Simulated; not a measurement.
## Molecular dynamics of Tl2Sb2F11, charge +1

Input file:

```yaml
accuracy: low
crystal:
  lattice:
    - [-3.922699, -2.264771, 5.242162]
    - [3.922699, -2.264771, 5.242162]
    - [0.0, 4.529543, 5.242162]
  atoms:
    - { symbol: Tl, position: [0.0, 0.0, 0.0] }
    - { symbol: Sb, position: [0.25, 0.25, 0.25] }
    - { symbol: F, position: [0.2073998, 0.2073998, 0.5527216] }
    - { symbol: F, position: [0.2073998, 0.5527216, 0.2073998] }
    - { symbol: F, position: [0.2926002, 0.9472784, 0.2926002] }
    - { symbol: F, position: [0.2926002, 0.2926002, 0.9472784] }
    - { symbol: F, position: [0.9472784, 0.2926002, 0.2926002] }
    - { symbol: F, position: [0.5527216, 0.2073998, 0.2073998] }
    - { symbol: Tl, position: [0.5, 0.5, 0.5] }
    - { symbol: Sb, position: [0.75, 0.75, 0.75] }
    - { symbol: F, position: [0.7073998, 0.7073998, 0.0527216] }
    - { symbol: F, position: [0.7073998, 0.0527216, 0.7073998] }
    - { symbol: F, position: [0.7926002, 0.4472784, 0.7926002] }
    - { symbol: F, position: [0.4472784, 0.7926002, 0.7926002] }
    - { symbol: F, position: [0.0527216, 0.7073998, 0.7073998] }
total_charge: 1
basis:
  ecutwfc: 420.0
kpoints:
  mp_grid: { grid: [2, 2, 2] }
hamiltonian:
  xc: pbe
  dispersion: d3bj
scf:
  occupations: { method: fermi_dirac, width: 0.05 }
  lower_state_search: "off"
md:
  timestep: 2
  n_steps: 120
  ensemble: nvt_nose_hoover
  temperature: 700.0
  initial_velocities: maxwell_boltzmann
  seed: 329917
  nose_hoover: { tau: 100.0, chain_length: 1 }
```

Command:

```bash
$ dft run input.yaml --threads 1 --pin off --max-ram 3072MiB --backend cpu --events-out ev --progress --plain --runs-dir out
```

It starts from an unrelaxed structure (largest force component 3.03 eV/Å).

Output, in part (warnings, step lines):

```
WARN: dispersion: an atom stands within reach of a switch of its C6 between two reference coordination numbers of its element: through that C6 alone, e_disp changes by 0.025 eV or more while the distances to its neighbours run over a stretch of 0.05 Å that contains this geometry (sites counted from …
md step     0: t =     0.00 fs  T =   700.0 K  F+E_penalty+E_count = -44755.94368470 eV  E_kin = 1.266748 eV  conserved = -44754.67693671 eV  (12 SCF iters)
md step     1: t =     2.00 fs  T =   735.3 K  F+E_penalty+E_count = -44756.00816209 eV  E_kin = 1.330699 eV  conserved = -44754.67745612 eV  (9 SCF iters)
md step     2: t =     4.00 fs  T =   759.8 K  F+E_penalty+E_count = -44756.05295011 eV  E_kin = 1.375016 eV  conserved = -44754.67786772 eV  (9 SCF iters)
md step     3: t =     6.00 fs  T =   770.5 K  F+E_penalty+E_count = -44756.07257379 eV  E_kin = 1.394352 eV  conserved = -44754.67800258 eV  (9 SCF iters)
md step     4: t =     8.00 fs  T =   767.0 K  F+E_penalty+E_count = -44756.06613322 eV  E_kin = 1.387966 eV  conserved = -44754.67768489 eV  (9 SCF iters)
md step     5: t =    10.00 fs  T =   752.7 K  F+E_penalty+E_count = -44756.03977848 eV  E_kin = 1.362082 eV  conserved = -44754.67685221 eV  (5 SCF iters)
md step     6: t =    12.00 fs  T =   735.1 K  F+E_penalty+E_count = -44756.00732012 eV  E_kin = 1.330345 eV  conserved = -44754.67569559 eV  (5 SCF iters)
md step     7: t =    14.00 fs  T =   724.2 K  F+E_penalty+E_count = -44755.98701650 eV  E_kin = 1.310573 eV  conserved = -44754.67468200 eV  (4 SCF iters)
[... lines left out ...]
md step   119: t =   238.00 fs  T =   818.3 K  F+E_penalty+E_count = -44755.41511049 eV  E_kin = 1.480763 eV  conserved = -44754.67603017 eV  (5 SCF iters)
md step   120: t =   240.00 fs  T =   869.9 K  F+E_penalty+E_count = -44755.48523630 eV  E_kin = 1.574247 eV  conserved = -44754.67631445 eV  (9 SCF iters)
```

The steps, from the saved trajectory:

| time (fs) | T (K) | potential energy less start (eV) | conserved less start (meV/atom) |
| --- | --- | --- | --- |
| 0.0 | 700 | 0.000 | 0.00 |
| 8.0 | 767 | -0.122 | -0.05 |
| 16.0 | 728 | -0.051 | 0.17 |
| 24.0 | 860 | -0.296 | -0.06 |
| 32.0 | 850 | -0.284 | -0.03 |
| 40.0 | 679 | 0.016 | 0.08 |
| 48.0 | 556 | 0.231 | 0.11 |
| 56.0 | 532 | 0.269 | 0.01 |
| 64.0 | 467 | 0.385 | 0.02 |
| 72.0 | 398 | 0.513 | 0.09 |
| 80.0 | 436 | 0.449 | 0.08 |
| 88.0 | 557 | 0.242 | 0.03 |
| 96.0 | 655 | 0.082 | 0.00 |
| 104.0 | 665 | 0.084 | 0.04 |
| 112.0 | 637 | 0.154 | 0.03 |
| 120.0 | 596 | 0.250 | 0.06 |
| 128.0 | 548 | 0.356 | -0.04 |
| 136.0 | 372 | 0.697 | 0.09 |
| 144.0 | 240 | 0.951 | 0.16 |
| 152.0 | 298 | 0.863 | 0.11 |
| 160.0 | 463 | 0.594 | 0.04 |
| 168.0 | 579 | 0.432 | 0.01 |
| 176.0 | 630 | 0.397 | 0.18 |
| 184.0 | 824 | 0.110 | -0.05 |
| 192.0 | 841 | 0.158 | 0.00 |
| 200.0 | 641 | 0.587 | 0.12 |
| 208.0 | 454 | 0.974 | 0.21 |
| 216.0 | 428 | 1.062 | 0.17 |
| 224.0 | 508 | 0.967 | 0.14 |
| 232.0 | 643 | 0.786 | 0.20 |
| 240.0 | 870 | 0.458 | 0.04 |

All steps were run. The conserved energy stayed within 0.22 meV per atom of its start (net change 0.042 meV per atom), so the integration is sound. The mean temperature of the second half is 22 % below the set value. A run of 0.24 ps of so small a system gives no equilibrium averages. Limits of this set-up: low accuracy level, charged cell in a uniform background, uncorrected.

Mean squared displacements from the first frame to the last, about the centre of mass: Tl 0.06 Å², Sb 0.09 Å², F 0.52 Å².

Last frame:

```xyz
15
Lattice="-3.9227 -2.2648 5.2422 3.9227 -2.2648 5.2422 0.0000 4.5295 5.2422" Properties=species:S:1:pos:R:3
Tl -0.021 0.178 0.064
Sb 0.233 -0.084 3.759
F 0.220 1.647 4.509
F 1.687 -0.795 4.761
F 2.867 -1.877 7.744
F 0.265 2.618 8.003
F -2.288 -1.976 7.708
F -1.049 -0.927 4.878
Tl -0.238 -0.048 8.046
Sb -0.067 0.240 11.970
F 0.204 -3.111 8.108
F -2.997 1.042 6.112
F -1.253 0.097 10.594
F 1.087 1.169 10.748
F 2.978 1.270 7.875
```

Run time: 11 min on 1 thread of Arm Neoverse V2, with other jobs on the host, peak memory 0.68 GiB.
